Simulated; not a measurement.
# TiCl (quartet): one geometry, many settings

What do other methods and options give for TiCl (quartet) at this geometry, and how long do they take?

Computed with an electronic-structure code, Gaussian basis. Level: the settings change from run to run.

36 further runs of the same task are left out: 11 for a known fault of the program, 12 that didn't finish, 13 set aside as unsound or not needed. Runs told in other sessions of the task aren't counted.

### Step 1. The geometry

The geometry is a PBE0/def2-TZVP stationary point (not a proven minimum) of the parent state, kept for this charge and spin.

2 atoms, charge 0, spin multiplicity 4.

Atoms are counted from 1 here; the program's logs count them from 0.

No contacts short enough for the rule that draws bonds.

### Step 2. CCSD(T)/def2-SVP

The input, in.yaml:

```yaml
crystal:
  periodic: [false, false, false]
  atoms:
    - {symbol: Ti, position_ang: [0.000000, 0.000000, 0.000000]}
    - {symbol: Cl, position_ang: [0.000000, 0.000000, 3.280600]}
basis:
  gaussian: {orbitals: def2-SVP}
magnetization: {spin_polarized: false, initial_magnetization: 3}
hamiltonian: {xc: {name: PBE0}}
correlation: {method: ccsd_t, electrons: all}
scf: {lower_state_search: off}
```

Launch:

```console
$ dft run in.yaml --threads 1 --pin off --events-out ev --progress --plain --max-ram 2393MiB
```

Standard output (excerpt; [...] marks lines left out):

```text
Functional definition: PBE0
  name "PBE0"
  cite "Adamo & Barone, J. Chem. Phys. 110, 6158 (1999) doi:10.1063/1.478522"
  cite "Perdew, Burke & Ernzerhof, Phys. Rev. Lett. 77, 3865 (1996) doi:10.1103/PhysRevLett.77.3865"
  parent pbe
[...]
510 factors; integrals over basis functions are off by at most 2.7e-4 eV
[...]
mean field -35618.58079603 eV, -1308.9587011129 hartree, gradient 2.8e-6 eV, S^2 3.750000; 0 other end points of the search recorded, 0 dependent functions left out
reference -35582.68704581 eV, -1307.6396301220 hartree; 21, 18 occupied and 28, 31 virtual orbitals, 510 factors
second order -8.61456440 eV of doubles, -0.45279103 eV of singles
cycle   1  -9.30693994 eV  change   -2.5e-1 eV  update   1.1e-1
[...]
cycle  20  -9.68908246 eV  change   -2.2e-5 eV  update   2.7e-5
perturbative correction -0.17061401 eV, -0.0062699492 hartree
Total energy: -35592.54674227 eV, -1308.0019672839 hartree
Checks for a lower state left out: stability, starts, cluster_reference, orbital_swaps, neighbouring_geometries, increment
```

Wall time 7 s (1 thread of Intel Xeon Platinum 8488C, shared host).

From the report: correlation -9.8597 eV; T1 0.043; largest double amplitude 0.05. The orbitals are Kohn-Sham ones, so correlation energy and T1 don't compare with those on Hartree-Fock orbitals.

### Step 3. MP2 on UHF/def2-SVP

The input, in.yaml:

```yaml
crystal:
  periodic: [false, false, false]
  atoms:
    - {symbol: Ti, position_ang: [0.000000, 0.000000, 0.000000]}
    - {symbol: Cl, position_ang: [0.000000, 0.000000, 3.280600]}
basis:
  gaussian: {orbitals: def2-SVP}
magnetization: {spin_polarized: true, initial_magnetization: 3}
correlation: {method: mp2, electrons: all}
scf: {lower_state_search: full}
output: {forces: true}
```

Same command.

Standard output (excerpt; [...] marks lines left out):

```text
Functional definition: HF
  name "HF"
  cite "Fock, Z. Phys. 61, 126 (1930) doi:10.1007/BF01340294"
  parent pbe
[...]
510 factors; integrals over basis functions are off by at most 2.7e-4 eV
[...]
mean field -35583.54027244 eV, -1307.6709856223 hartree, gradient 6.0e-9 eV, S^2 3.753093; 32 other end points of the search recorded, 0 dependent functions left out
reference -35583.54027244 eV, -1307.6709856223 hartree; 21, 18 occupied and 28, 31 virtual orbitals, 510 factors
second order -8.01237081 eV of doubles, -0.00000000 eV of singles
[...]
Total energy: -35591.55264326 eV, -1307.9654348188 hartree
Atom 0 at     0.000000     0.000000     0.000000 Å, force    -0.000000     0.000000     2.496470 eV/Å
Atom 1 at     0.000000     0.000000     3.280600 Å, force     0.000000    -0.000000    -2.496470 eV/Å
Dipole moment:     0.000000     0.000000    -1.867919 e Å
```

Run time: 14 s. Hardware: 1 thread of Intel Xeon Platinum 8488C, shared host.

From the report: ⟨S²⟩ of the determinant 3.753 (pure quartet: 3.75).

### Step 4. HF (ROHF)/def2-SVPD

The input, in.yaml:

```yaml
crystal:
  periodic: [false, false, false]
  atoms:
    - {symbol: Ti, position_ang: [0.000000, 0.000000, 0.000000]}
    - {symbol: Cl, position_ang: [0.000000, 0.000000, 3.280600]}
basis:
  gaussian: {orbitals: def2-SVPD}
magnetization: {spin_polarized: false, initial_magnetization: 3}
hamiltonian: {xc: hf}
accuracy: high
output: {forces: true, orbitals: {seedname: orbitals}}
```

Same command.

Standard output (excerpt; [...] marks lines left out):

```text
Functional definition: HF
  name "HF"
  cite "Fock, Z. Phys. 61, 126 (1930) doi:10.1007/BF01340294"
  parent pbe
[...]
1125 factors; integrals over basis functions are off by at most 5.9e-9 eV
[...]
mean field -35584.18962948 eV, -1307.6948490535 hartree, gradient 4.9e-8 eV, S^2 3.750000; 10 other end points of the search recorded, 0 dependent functions left out
[...]
reference -35584.18962948 eV, -1307.6948490535 hartree; 21, 18 occupied and 40, 43 virtual orbitals, 1125 factors
Total energy: -35584.18962948 eV, -1307.6948490535 hartree
Atom 0 at     0.000000     0.000000     0.000000 Å, force    -0.000000     0.000000     1.963336 eV/Å
Atom 1 at     0.000000     0.000000     3.280600 Å, force     0.000000    -0.000000    -1.963336 eV/Å
Dipole moment:     0.000000    -0.000000    -1.998841 e Å
```

Wall time 10 s (1 thread of Intel Xeon Platinum 8488C, shared host).

### Step 5. CISD/def2-SVP

The input, in.yaml:

```yaml
crystal:
  periodic: [false, false, false]
  atoms:
    - {symbol: Ti, position_ang: [0.000000, 0.000000, 0.000000]}
    - {symbol: Cl, position_ang: [0.000000, 0.000000, 3.280600]}
basis:
  gaussian: {orbitals: def2-SVP}
magnetization: {spin_polarized: false, initial_magnetization: 3}
correlation: {active_space: {ras: {orbitals: [4, 3, 28], electrons: 11, max_holes: 2, max_particles: 2}, fixed_orbitals: true}}
accuracy: high
output: {forces: true}
```

Same command.

Standard output (excerpt; [...] marks lines left out):

```text
Functional definition: HF
  name "HF"
  cite "Fock, Z. Phys. 61, 126 (1930) doi:10.1007/BF01340294"
  parent pbe
[...]
911 factors; integrals over basis functions are off by at most 3.9e-9 eV
[...]
mean field -35583.46188682 eV, -1307.6681050039 hartree, gradient 4.7e-8 eV, S^2 3.750000; 21 other end points of the search recorded, 0 dependent functions left out
reference -35583.46188682 eV, -1307.6681050039 hartree; 21, 18 occupied and 28, 31 virtual orbitals, 911 factors
state -35587.64980694 eV, -1307.8220082296 hartree
[...]
Total energy: -35587.64980694 eV, -1307.8220082296 hartree
Atom 0 at     0.000000     0.000000     0.000000 Å, force    -0.000000    -0.000000     2.449111 eV/Å
Atom 1 at     0.000000     0.000000     3.280600 Å, force     0.000000     0.000000    -2.449111 eV/Å
Dipole moment:    -0.000000     0.000000    -1.864751 e Å
```

It took 25 s on 1 thread of Intel Xeon Platinum 8488C, shared host.

From the report: 84,091 determinants.

### Step 6. NEVPT2(3,5)/def2-SVP

The input, in.yaml:

```yaml
crystal:
  periodic: [false, false, false]
  atoms:
    - {symbol: Ti, position_ang: [0.000000, 0.000000, 0.000000]}
    - {symbol: Cl, position_ang: [0.000000, 0.000000, 3.280600]}
basis:
  gaussian: {orbitals: def2-SVP, point_charges: [{charge: -0.50, position_ang: [2.590, 0.275, -0.423]}]}
magnetization: {spin_polarized: false, initial_magnetization: 3}
correlation: {method: sc_nevpt2, electrons: valence, active_space: {window: {electrons: 3, orbitals: 5}, states: [{multiplicity: 4, weights: [0.5, 1]}]}}
output: {forces: true}
```

The command is unchanged.

Standard output (excerpt; [...] marks lines left out):

```text
Functional definition: HF
  name "HF"
  cite "Fock, Z. Phys. 61, 126 (1930) doi:10.1007/BF01340294"
  parent pbe
[...]
843 factors; integrals over basis functions are off by at most 1.1e-7 eV
[...]
mean field -35584.62879451 eV, -1307.7109880706 hartree, gradient 6.3e-9 eV, S^2 3.750000; 15 other end points of the search recorded, 0 dependent functions left out
reference -35584.62879451 eV, -1307.7109880706 hartree; 21, 18 occupied and 28, 31 virtual orbitals, 843 factors
state -35584.63604835 eV, -1307.7112546443 hartree
state -35584.63354481 eV, -1307.7111626409 hartree
state -35584.63604835 eV, -1307.7112546443 hartree; corrected -35592.32094209 eV, -1307.9936692803 hartree
state -35584.63354481 eV, -1307.7111626409 hartree; corrected -35592.33083439 eV, -1307.9940328155 hartree
an earlier search ended where averaged states of different weights were degenerate, so these states were given the mean of their weights and the orbitals were optimised with it; in the result, neighbours among these states lie up to 2.5e-3 eV apart
[...]
Total energy: -35592.32588824 eV, -1307.9938510479 hartree
Atom 0 at     0.000000     0.000000     0.000000 Å, force     1.127109     0.119674     2.132697 eV/Å
Atom 1 at     0.000000     0.000000     3.280600 Å, force    -0.088624    -0.009410    -2.190047 eV/Å
Dipole moment:     0.448570     0.047628    -2.054788 e Å
```

Wall time 20 s (1 thread of Intel Xeon Platinum 8488C, shared host).

From the report: 10 determinants; active occupations (of the averaged states) 1.00, 0.82, 0.57, 0.43, 0.18.

### Step 7. CASSCF(9,6)/def2-mTZVP

The input, in.yaml:

```yaml
crystal:
  periodic: [false, false, false]
  atoms:
    - {symbol: Ti, position_ang: [0.000000, 0.000000, 0.000000]}
    - {symbol: Cl, position_ang: [0.000000, 0.000000, 3.280600]}
basis:
  gaussian: {orbitals: def2-mTZVP}
magnetization: {spin_polarized: false, initial_magnetization: 3}
correlation: {active_space: {window: {electrons: 9, orbitals: 6}, states: [{multiplicity: 4, weights: [1, 1]}], root: 1}}
```

Launched as before.

Standard output (excerpt; [...] marks lines left out):

```text
Functional definition: HF
  name "HF"
  cite "Fock, Z. Phys. 61, 126 (1930) doi:10.1007/BF01340294"
  parent pbe
[...]
858 factors; integrals over basis functions are off by at most 1.2e-7 eV
[...]
mean field -35590.84582565 eV, -1307.9394597509 hartree, gradient 8.4e-6 eV, S^2 3.750000; 21 other end points of the search recorded, 0 dependent functions left out
reference -35590.84582565 eV, -1307.9394597509 hartree; 21, 18 occupied and 34, 37 virtual orbitals, 858 factors
state -35590.17652442 eV, -1307.9148633843 hartree
state -35587.97056277 eV, -1307.8337957889 hartree
Total energy: -35587.97056277 eV, -1307.8337957889 hartree
```

It took 1.7 min on 1 thread of Intel Xeon Platinum 8488C, shared host.

From the report: 20 determinants; active occupations (of the averaged states) 2.00, 2.00, 1.50, 1.50, 1.00, 1.00.

### Step 8. CCSD on ROHF/def2-SVP

The input, in.yaml:

```yaml
crystal:
  periodic: [false, false, false]
  atoms:
    - {symbol: Ti, position_ang: [0.000000, 0.000000, 0.000000]}
    - {symbol: Cl, position_ang: [0.000000, 0.000000, 3.280600]}
basis:
  gaussian: {orbitals: def2-SVP, fitting: {mean_field: def2-universal-jkfit}}
magnetization: {spin_polarized: false, initial_magnetization: 3}
correlation: {method: ccsd, electrons: all, diis_vectors: 12}
scf: {lower_state_search: off}
output: {forces: true}
```

The command is unchanged.

Standard output (excerpt; [...] marks lines left out):

```text
Functional definition: HF
  name "HF"
  cite "Fock, Z. Phys. 61, 126 (1930) doi:10.1007/BF01340294"
  parent pbe
[...]
392 factors; integrals over basis functions are off by at most 2.2e-1 eV
[...]
mean field -35583.46098502 eV, -1307.6680718635 hartree, gradient 2.4e-6 eV, S^2 3.750000; 1 other end points of the search recorded, 0 dependent functions left out
reference -35583.46098502 eV, -1307.6680718635 hartree; 21, 18 occupied and 28, 31 virtual orbitals, 392 factors
second order -8.04761260 eV of doubles, -0.06442767 eV of singles
cycle   1  -8.70975203 eV  change   -6.0e-1 eV  update   6.4e-2
[...]
cycle  41  -8.95079720 eV  change   -5.0e-9 eV  update   1.6e-8
[...]
the multipliers restart with 30 DIIS vectors
Total energy: -35592.41178222 eV, -1307.9970075935 hartree
Atom 0 at     0.000000     0.000000     0.000000 Å, force     0.000000     0.000000     2.463334 eV/Å
Atom 1 at     0.000000     0.000000     3.280600 Å, force    -0.000000    -0.000000    -2.463334 eV/Å
Dipole moment:     0.000000    -0.000000    -1.810553 e Å
Checks for a lower state left out: starts, cluster_reference, orbital_swaps, neighbouring_geometries, increment
```

It took 3 min on 1 thread of Intel Xeon Platinum 8488C, shared host; peak memory 0.45 GiB.

From the report: correlation -8.9508 eV; T1 0.017; largest double amplitude 0.05.

### Step 9. All runs side by side

| level | correlated | functions | energy (eV) | time |
| --- | --- | --- | --- | --- |
| CCSD(T)/def2-SVP (on PBE0 orbitals) | all | 49 | -35592.5467 | 7 s |
| MP2 on UHF/def2-SVP | all | 49 | -35591.5526 | 14 s |
| HF (ROHF)/def2-SVPD |  | 61 | -35584.1896 | 10 s |
| CISD/def2-SVP | outside noble gas | 49 | -35587.6498 | 25 s |
| NEVPT2(3,5)/def2-SVP (mean of several states, beside a point charge) | valence | 49 | -35592.3259 | 20 s |
| CASSCF(9,6)/def2-mTZVP (excited root 1 of an average) |  | 55 | -35587.9706 | 1.7 min |
| CCSD on ROHF/def2-SVP | all | 49 | -35592.4118 | 3 min |

### Step 10. Outcome

| quantity | value |
| --- | --- |
| runs | 7 |
| quickest | CCSD(T)/def2-SVP (on PBE0 orbitals), 7 s |
| slowest | CCSD on ROHF/def2-SVP, 3 min |

What this shows: Total energies in different bases, with other cores or another treatment of relativity can't be set against each other. CCSD on ROHF/def2-SVP took 26 times as long as CCSD(T)/def2-SVP (on PBE0 orbitals); the jobs differ in more than the method.
